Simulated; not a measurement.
# SiNi3Mo2: what a guessed cell relaxes into, part 3 of 3

The task: take a trial cell of SiNi3Mo2 to zero force and stress.

DFT PBE, scalar-relativistic, plane waves, PAW. The steps go on from the part before.

### Step 4. Full relaxation

The end of the coarse run is made exact in the group found at a tolerance of 0.06 Å and reduced to its primitive cell. The moments had died out, so spin is switched off.

input.yaml

```yaml
crystal:
  lattice:
    - [4.753452634, 0.0, 0.0]
    - [-2.376726317, 4.1166107367, 0.0]
    - [0.0, 0.0, 7.5322999827]
  atoms:
    - { symbol: Si, position: [0.0, 0.0, 0.0] }
    - { symbol: Si, position: [0.0, 0.0, 0.5] }
    - { symbol: Ni, position: [0.1694045254, 0.3388090507, 0.75] }
    - { symbol: Ni, position: [0.6611909493, 0.8305954746, 0.75] }
    - { symbol: Ni, position: [0.1694045254, 0.8305954746, 0.75] }
    - { symbol: Ni, position: [0.8305954746, 0.6611909493, 0.25] }
    - { symbol: Ni, position: [0.3388090507, 0.1694045254, 0.25] }
    - { symbol: Ni, position: [0.8305954746, 0.1694045254, 0.25] }
    - { symbol: Mo, position: [0.6666666667, 0.3333333333, 0.9350582578] }
    - { symbol: Mo, position: [0.3333333333, 0.6666666667, 0.0649417422] }
    - { symbol: Mo, position: [0.3333333333, 0.6666666667, 0.4350582578] }
    - { symbol: Mo, position: [0.6666666667, 0.3333333333, 0.5649417422] }
basis:
  ecutwfc: 420
kpoints:
  mp_grid: { grid: [12, 12, 6] }
hamiltonian:
  xc: pbe
scf:
  occupations: { method: gaussian, width: 0.1 }
output:
  forces: true
  stress: true
  eigenvalues: true
  write_density: true
  write_potential: true
  elf: true
  volumetric_format: npy
relax:
  adjacent_minimum: "off"
  f_tol: 0.01
  max_steps: 80
  cell: { stress_tol: 0.05 }
```

The run is started by

```bash
dft run input.yaml --threads 4 --pin off --max-ram 8192MiB --backend cpu --events-out ev --progress --plain --runs-dir out
```

Standard output:

```text
Warning: RAYON_NUM_THREADS=4 ignored (pool sized by the plan → 4); use --threads N
Engine: dft, aarch64-unknown-linux-gnu
Pseudopotentials: kind: paw
Pseudopotential: Si, paw, valence charge 4, recommended cutoff 420 eV (normal), Si.paw
Pseudopotential: Ni, paw, valence charge 18, recommended cutoff 420 eV (normal), Ni.paw
Pseudopotential: Mo, paw, valence charge 14, recommended cutoff 420 eV (normal), Mo.paw
Functional definition: PBE
  parameter kappa = 0.804
  parameter beta = 0.06672455060314922
  exchange = pbe_x(kappa = kappa, mu = beta*pi^2/3)
  correlation = pbe_c(beta = beta)
Crystal: 12 atoms, lattice volume = 147.393 Å³
Basis set: ecut = 420 eV, 2863 PW (Γ), exchange–correlation on 64×64×108 points (8 copies of the dense FFT grid, shifted against one another)
Bands: 104, of which v1, the nominal top of the filled ones, is band 86 counted from 1 (85 counted from 0)
Symmetry: 24 space group operations
Space group: P63/mmc (ITA 194), of the structure as read, at distance tolerance 5.3e-5 Å
k-points: 76 of 864
Non-local potential: Si, projectors of the file, l = 0: 2, l = 1: 2, l = 2: 2
Non-local potential: Ni, projectors of the file, l = 0: 3, l = 1: 2, l = 2: 3, l = 3: 1
Non-local potential: Mo, projectors of the file, l = 0: 3, l = 1: 2, l = 2: 2, l = 3: 1
PAW form: soft (Blöchl's): semilocal exchange-correlation on the pseudo side does not see the compensation charge
PAW one-centre angular grid: Si, 110 points (default); XC on 64 Gauss nodes
PAW one-centre angular grid: Ni, 590 points (default); XC on 64 Gauss nodes
PAW one-centre angular grid: Mo, 590 points (default); XC on 64 Gauss nodes
Initial density: superposition of atomic densities (neutral atoms: chi_scale 0, normalization atom), corrected by the library's trained network
Initial wavefunctions: pseudopotential atomic-orbital guess
Functional: x = pbe(κ = 0.804, μ = 0.2195149727645171), c = pbe(β = 0.06672455060314922)
SCF iter   1: F=—  HF=-56138.150525 eV  |F-HF|=—  |Δ(HF+E_count)|=         —  Δρ=1.92e-2  dr2=3.68e-1  ethr=1.77e-3  ⟨swp⟩=5.2  Hψ=27748  notcnv=0  defer=78
preconditioner: auto → Kerker (q_TF=auto, 2.799 Å⁻¹)  [metal: Δε(μ)=0.002 eV  Ē_g=5.601 eV  σ=0.100 eV  W_gap=0.01  n_scr=54 (ndim 8)  ℏωp=29.3 eV  f_vac=0.000  D(μ)=12.94/eV (n_scr^D=146)]
SCF iter   2: F=—  HF=-56138.121805 eV  |F-HF|=—  |Δ(HF+E_count)|=   2.87e-2  Δρ=5.97e-3  dr2=4.75e-2  ethr=2.14e-4  ⟨swp⟩=2.0  Hψ=10269  notcnv=0  defer=271
SCF iter   3: F=—  HF=-56138.117821 eV  |F-HF|=—  |Δ(HF+E_count)|=   3.98e-3  Δρ=1.71e-3  dr2=5.32e-3  ethr=2.76e-5  ⟨swp⟩=1.6  Hψ=7456  notcnv=0  defer=271
SCF iter   4: F=—  HF=-56138.117357 eV  |F-HF|=—  |Δ(HF+E_count)|=   4.64e-4  Δρ=3.48e-4  dr2=1.07e-4  ethr=3.10e-6  ⟨swp⟩=2.2  Hψ=11221  notcnv=0  defer=271
SCF iter   5: F=—  HF=-56138.117371 eV  |F-HF|=—  |Δ(HF+E_count)|=   1.32e-5  Δρ=1.26e-4  dr2=2.45e-5  ethr=6.22e-8  ⟨swp⟩=2.0  Hψ=11949  notcnv=0  defer=271
SCF iter   6: F=—  HF=-56138.117306 eV  |F-HF|=—  |Δ(HF+E_count)|=   6.49e-5  Δρ=2.37e-5  dr2=1.04e-6  ethr=1.43e-8  ⟨swp⟩=2.0  Hψ=10511  notcnv=0  defer=271
SCF iter   7: F=—  HF=-56138.117306 eV  |F-HF|=—  |Δ(HF+E_count)|=   5.48e-8  Δρ=1.09e-5  dr2=1.60e-7  ethr=5.81e-11  ⟨swp⟩=13.5  Hψ=60466  notcnv=0
SCF iter   8: F=-56138.117306 eV  HF=-56138.117306 eV  |F-HF|=2.47e-9  |Δ(HF+E_count)|=   2.60e-8  Δρ=2.76e-6  dr2=5.23e-9  ethr=5.81e-11  ⟨swp⟩=7.2  Hψ=47848  notcnv=0
SCF 1 converged in 8 iterations: F = -56138.117306 eV  dr2 = 5.23e-9
relax step   1: F+E_penalty+E_count = -56138.11730571 eV  Δ(F+E_penalty+E_count) = +0.000e0 eV  max|allowed force component| = 1.987e-2 eV/Å  Δτ_max = 0.0000 Å  P = +0.006 GPa  Ω = 147.393 Å³  (8 SCF iters, dr2 threshold 1.00e-7 eV, accepted)
[... 14 lines left out ...]
relax step   2: F+E_penalty+E_count = -56138.11748060 eV  Δ(F+E_penalty+E_count) = -1.749e-4 eV  max|allowed force component| = 1.275e-2 eV/Å  Δτ_max = 0.0014 Å  P = +0.003 GPa  Ω = 147.389 Å³  energy of the carried Pulay correction = +1.237e-6 eV  (6 SCF iters, dr2 threshold 1.45e-7 eV, accepted)
[... 12 lines left out ...]
relax step   3: F+E_penalty+E_count = -56138.11750716 eV  Δ(F+E_penalty+E_count) = -2.656e-5 eV  max|allowed force component| = 2.243e-3 eV/Å  Δτ_max = 0.0003 Å  P = +0.005 GPa  Ω = 147.387 Å³  energy of the carried Pulay correction = +2.052e-6 eV  (6 SCF iters, accepted)
[... 18 lines left out ...]
relax step   4: F+E_penalty+E_count = -56138.11749745 eV  Δ(F+E_penalty+E_count) = +9.707e-6 eV  max|allowed force component| = 2.238e-3 eV/Å  Δτ_max = 0.0000 Å  P = +0.005 GPa  Ω = 147.387 Å³  stress off target by 5.85e-3 GPa  SCF on the basis re-selected at this cell (its energy is not comparable with the rows above)  (9 SCF iters)
basis re-selected at this cell: Δ(F+E_penalty+E_count) = +9.707e-6 eV, ΔP = +0.000 GPa vs the last step (what re-selecting the basis moved, of the pressure what is left beyond the Pulay correction that the steps carried, after the strain that the cell walked since its last selection, with what the two solves' SCF thresholds leave and, on support functions, any second-order correction that the steps lacked; it is no measure of the basis error at this ecutwfc). This SCF's stress stands 5.85e-3 GPa from its target on what of the cell is left free (relax.cell.stress_tol is 5.00e-2 GPa) and its largest allowed force component is 2.24e-3 eV/Å (relax.f_tol is 1.00e-2 eV/Å): within both
SCF converged after 9 iterations
Free energy (F): -56138.117497 eV
Harris-Foulkes:  -56138.117497 eV  (|F-HF|=0.00e0)
Internal energy: -56138.049664 eV  (E = F + TS)
E sigma→0 (E₀):  -56138.083581 eV
Entropy (-TS):   -0.067834 eV (-5.653 meV/atom)
Fermi energy:    19.067254 eV
--- Per-component energies (eV) ---
  E_band       = -1856.332696
  E_kinetic    = 3548.983698
  E_local      = -27322.294168  (includes V_loc(G=0)·N_el)
  E_nonlocal   = 4410.628519
  E_hartree    = 11443.710222
  E_xc         = -1363.400908
  E_vxc        = -1679.626286  (∫ρ·V_xc dr)
  E_paw        = -23591.710781  (= ΣΔE_a)
  E_vpaw       = -3701.448118  (= ΣTr[D̂ρ^β])
  E_aug_tail   = 0.003217  (compensation charges beyond the density's cutoff)
  E_ewald      = -23263.969462
  E_smearing   = -0.067834  (= −TS)
  E_closure    = -0.000000  (closes the sum)
  Σ components = -56138.117497   (vs F -56138.117497, Δ=0.00e0)
--- Forces (eV/Å), atoms counted from 1 ---
  atom   1  Si     0.00000000     0.00000000     0.00000000
  atom   2  Si     0.00000000     0.00000000     0.00000000
  atom   3  Ni    -0.00000000     0.00223751     0.00000000
  atom   4  Ni    -0.00193774    -0.00111875     0.00000000
  atom   5  Ni     0.00193774    -0.00111875     0.00000000
  atom   6  Ni     0.00000000    -0.00223751    -0.00000000
  atom   7  Ni     0.00193774     0.00111875    -0.00000000
  atom   8  Ni    -0.00193774     0.00111875    -0.00000000
  atom   9  Mo    -0.00000000     0.00000000    -0.00037723
  atom  10  Mo     0.00000000    -0.00000000     0.00037723
  atom  11  Mo    -0.00000000    -0.00000000    -0.00037723
  atom  12  Mo     0.00000000     0.00000000     0.00037723
  max |Σ_I F_I| component: 7.08e-18 eV/Å
--- Stress (GPa, compression-positive) ---
        0.005846       0.000000       0.000000
       -0.000000       0.005846       0.000000
        0.000000       0.000000       0.003316
  P = ⅓ Tr σ = 0.0050 GPa (0.050 kbar)
--- Band table (eV; the first three rows and the last of 76) ---
  k-point 0: bands = ["-84.4484", "-84.4483", "-84.4166", "-84.4166", "-84.4166", "-84.4166", "-45.0564", "-45.0562", "-44.8786", "-44.8786", "-44.8785", "-44.8785", "-44.8176", "-44.8155", "-44.7864", "-44.7864", "-44.7863", "-44.7863", "-44.7420", "-44.7420", "-44.7420", "-44.7420", "-44.6960", "-44.6960", "-41.8090", "-41.7649", "-41.7296", "-41.6872", "-16.0235", "-16.0235", "-15.9820", "-15.9820", "-15.9620", "-15.9560", "-15.7247", "-15.7247", "-15.6817", "-15.6817", "-15.5849", "-15.5716", "8.2431", "9.8439", "11.6554", "13.4815", "13.4815", "14.2084", "14.5226", "14.7174", "14.7907", "14.8270", "14.8270", "14.8634", "14.8634", "15.1073", "15.8185", "15.9196", "15.9196", "16.0475", "16.0475", "16.1002", "16.1002", "16.3607", "16.3607", "16.7532", "16.7532", "16.8154", "17.2016", "17.4310", "17.5116", "17.5116", "17.5252", "17.5252", "17.6720", "17.6720", "17.7109", "17.7558", "17.7558", "17.7793", "17.8551", "17.8551", "18.2992", "18.2992", "18.9305", "18.9309", "19.1792", "19.1823", "19.1823", "19.1851", "19.1851", "20.3849", "20.7919", "20.7919", "20.7944", "21.3144", "21.3144", "21.8548", "21.8548", "23.3789", "23.4521", "24.0205", "24.0585", "24.0585", "24.5036", "24.5036"]
[... 3 lines left out ...]
--- Relaxed structure (3 steps of the walk, 3 accepted, 1 SCFs on fresh bases) ---
  F+E_penalty+E_count = -56138.11749745 eV   max|allowed force component| = 2.238e-3 eV/Å   (the final SCF, on the basis selected at the relaxed cell)
  cell:  # Å, volume = 147.3867 Å³
    - [4.751401806525693, 1.8486421583564897e-33, 3.6106292155400184e-35]
    - [-2.3757009032628464, 4.114834668038525, -6.182969881795519e-35]
    - [5.721387057340239e-35, -8.009941880276334e-35, 7.538487873375434]
  atoms:
    - { symbol: Si, position: [1.3887901733193644e-21, -5.486927646245961e-22, -2.263919769706678e-72] }
    - { symbol: Si, position: [1.3887901733193712e-21, -5.486927646245883e-22, 0.49999999999999994] }
    - { symbol: Ni, position: [0.16945536371519573, 0.33891072743039136, 0.7499999999999999] }
    - { symbol: Ni, position: [0.6610892725696085, 0.830544636284804, 0.7499999999999999] }
    - { symbol: Ni, position: [0.16945536371519562, 0.830544636284804, 0.7499999999999999] }
    - { symbol: Ni, position: [0.8305446362848042, 0.6610892725696085, 0.24999999999999997] }
    - { symbol: Ni, position: [0.3389107274303913, 0.1694553637151957, 0.24999999999999997] }
    - { symbol: Ni, position: [0.8305446362848043, 0.1694553637151957, 0.24999999999999997] }
    - { symbol: Mo, position: [0.6666666666666666, 0.33333333333333326, 0.9352266557069782] }
    - { symbol: Mo, position: [0.33333333333333326, 0.6666666666666666, 0.0647733442930218] }
    - { symbol: Mo, position: [0.33333333333333326, 0.6666666666666666, 0.43522665570697816] }
    - { symbol: Mo, position: [0.6666666666666666, 0.33333333333333326, 0.5647733442930217] }
```

Wall time 97 s (4 threads of Arm Neoverse V2, shared host); peak memory 1.2 GiB.

Relaxation path:

```csv
step,E - E(step 1) (eV/cell),largest force component (eV/Å),pressure (GPa),volume (Å³)
1,0.0000,0.0199,0.01,147.39
2,-0.0002,0.0127,0.00,147.39
3,-0.0002,0.0022,0.00,147.39
4,-0.0002,0.0022,0.01,147.39
```

Step 1 is the start. Step 4 repeats the geometry before it on a plane-wave basis chosen anew for that cell, so its energy need not be comparable with the rows above.

|  | before | after | change |
| --- | --- | --- | --- |
| a (Å) | 4.753 | 4.751 | 0.0 % |
| b (Å) | 4.753 | 4.751 | 0.0 % |
| c (Å) | 7.532 | 7.538 | +0.1 % |
| volume (Å³/atom) | 12.28 | 12.28 | 0.0 % |
| shortest distance (Å) | 2.338 | 2.336 | -0.1 % |
| space group (0.01 Å) | P6_3/mmc | P6_3/mmc | same |

The run keeps the 24 symmetry operations of the start, so it could not have lowered the symmetry.

Density in a lattice plane of the grid's cell (edges 4.75 and 7.54 Å, at 0.333 of the third edge), which holds Ni and Mo.

Ten even steps from '0' (0.25 e/Å³) to '9' (46.53 e/Å³):
```
0000000000111000
0000000000111000
0000000000000000
0033100000000000
0189300000000000
0033100000000000
0000000000000000
0000000000111000
0000000000111000
0000000000010000
0000000000000000
0000000000000000
0000000000000000
0000000000000000
0000000000000000
0000000000000000
0000000000000000
0000000000000000
0000000000000000
0000000000010000
```
Columns run along the first of these edges and rows up along the second, over one cell in 16 and 20 even steps from the bottom left corner. Atoms in the plane (fractional): Ni at (0.17, 0.75), Mo at (0.67, 0.94), Mo at (0.67, 0.56).

ELF in the same plane.

Values, 12 rows by 8 columns:
```
0.37 0.38 0.39 0.28 0.55 0.51 0.72 0.26
0.21 0.26 0.22 0.27 0.19 0.57 0.45 0.21
0.22 0.62 0.44 0.19 0.36 0.41 0.39 0.35
0.21 0.26 0.22 0.27 0.19 0.57 0.45 0.21
0.37 0.38 0.39 0.28 0.55 0.51 0.72 0.26
0.41 0.35 0.38 0.34 0.33 0.76 0.72 0.19
0.37 0.26 0.29 0.38 0.27 0.21 0.20 0.33
0.21 0.31 0.28 0.19 0.19 0.32 0.27 0.19
0.21 0.28 0.20 0.24 0.21 0.29 0.22 0.24
0.21 0.31 0.28 0.19 0.19 0.32 0.27 0.19
0.37 0.26 0.29 0.38 0.27 0.21 0.20 0.33
0.41 0.35 0.38 0.34 0.33 0.76 0.72 0.19
```
Columns run along the first of these edges and rows up along the second, over one cell in 8 and 12 even steps from the bottom left corner. Atoms in the plane (fractional): Ni at (0.17, 0.75), Mo at (0.67, 0.94), Mo at (0.67, 0.56).

Both are smooth fields of the valence electrons: close to the nuclei they are not physical.

Maxima of ELF outside the ion cores: 0.66 in the shell around Si, 0.9 Å from Si.

### Step 5. Variant: xc revpbe, lower_state_search standard, accuracy low

input.yaml

```yaml
crystal:
  lattice:
    - [4.7514018065, 0.0, 0.0]
    - [-2.3757009033, 4.114834668, 0.0]
    - [0.0, 0.0, 7.5384878734]
  atoms:
    - { symbol: Si, position: [0.0, 0.0, 0.0] }
    - { symbol: Si, position: [0.0, 0.0, 0.5] }
    - { symbol: Ni, position: [0.1694553637, 0.3389107274, 0.75] }
    - { symbol: Ni, position: [0.6610892726, 0.8305446363, 0.75] }
    - { symbol: Ni, position: [0.1694553637, 0.8305446363, 0.75] }
    - { symbol: Ni, position: [0.8305446363, 0.6610892726, 0.25] }
    - { symbol: Ni, position: [0.3389107274, 0.1694553637, 0.25] }
    - { symbol: Ni, position: [0.8305446363, 0.1694553637, 0.25] }
    - { symbol: Mo, position: [0.6666666667, 0.3333333333, 0.9352266557] }
    - { symbol: Mo, position: [0.3333333333, 0.6666666667, 0.0647733443] }
    - { symbol: Mo, position: [0.3333333333, 0.6666666667, 0.4352266557] }
    - { symbol: Mo, position: [0.6666666667, 0.3333333333, 0.5647733443] }
basis:
  ecutwfc: 420
kpoints:
  mp_grid: { grid: [12, 12, 6] }
hamiltonian:
  xc: revpbe
scf:
  occupations: { method: gaussian, width: 0.1 }
  lower_state_search: standard
output:
  forces: true
  eigenvalues: true
  stress: true
accuracy: low
```

The run is started by

```bash
dft run input.yaml --threads 4 --pin off --max-ram 8192MiB --backend cpu --events-out ev --progress --plain --runs-dir out
```

Standard output (excerpt; [...] marks lines left out):

```text
Warning: RAYON_NUM_THREADS=4 ignored (pool sized by the plan → 4); use --threads N
[...]
[... 4 set-up lines as earlier in the session ...]
Functional definition: revPBE
[...]
Crystal: 12 atoms, lattice volume = 147.387 Å³
[...]
  atom   5  Ni     0.00141287    -0.00081572     0.00000000
  atom   6  Ni     0.00000000    -0.00163145     0.00000000
  atom   7  Ni     0.00141287     0.00081572    -0.00000000
  atom   8  Ni    -0.00141287     0.00081572    -0.00000000
[...]
--- Stress (GPa, compression-positive) ---
        3.166966      -0.000000      -0.000000
       -0.000000       3.166966      -0.000000
       -0.000000      -0.000000       3.286228
  P = ⅓ Tr σ = 3.2067 GPa (32.067 kbar)
--- Band table (eV; the first three rows and the last of 76) ---
[...]
```

Wall time 19 s (4 threads of Arm Neoverse V2, shared host); peak memory 1.2 GiB.

```csv
run,ending,energy change,pressure (GPa),gap (eV),force (eV/Å),cycles,time
step 4,converged,-,0.0,0.00,0.00,-,97 s
variant,converged,not comparable,3.2,0.00,0.00,8,19 s
```

After a change of functional the difference of the totals has no physical meaning; the pressure goes from 0.0 to 3.2 GPa. The search for lower states changed too.

### Step 6. Results

What follows sums up all 3 parts. Changes of volume or cell count from the first structure of part 1.

```
                              quantity                                                                       value
symmetry at the end (tolerance 0.05 Å)                                              space group P6_3/mmc (No. 194)
                     conventional cell  a = 4.751 Å, b = 4.751 Å, c = 7.538 Å, α = 90.00°, β = 90.00°, γ = 120.00°
                                volume                                                               12.28 Å³/atom
              energy over the elements                                                               -0.34 eV/atom
                       gap on the mesh                                                                none (metal)
```

**Reading.** The space group P6_3/mmc (No. 194) is kept, and the volume per atom grows by 2.0 % from the first guess. A negative formation energy is needed for stability but isn't enough; other structures and compounds were not set against it here. No finished test with a distortion of lower symmetry is shown, so the end may be a saddle point. A spin-polarised run here lost its starting moments, which speaks against magnetism, though one start doesn't rule it out. Other magnetic orders were not searched.
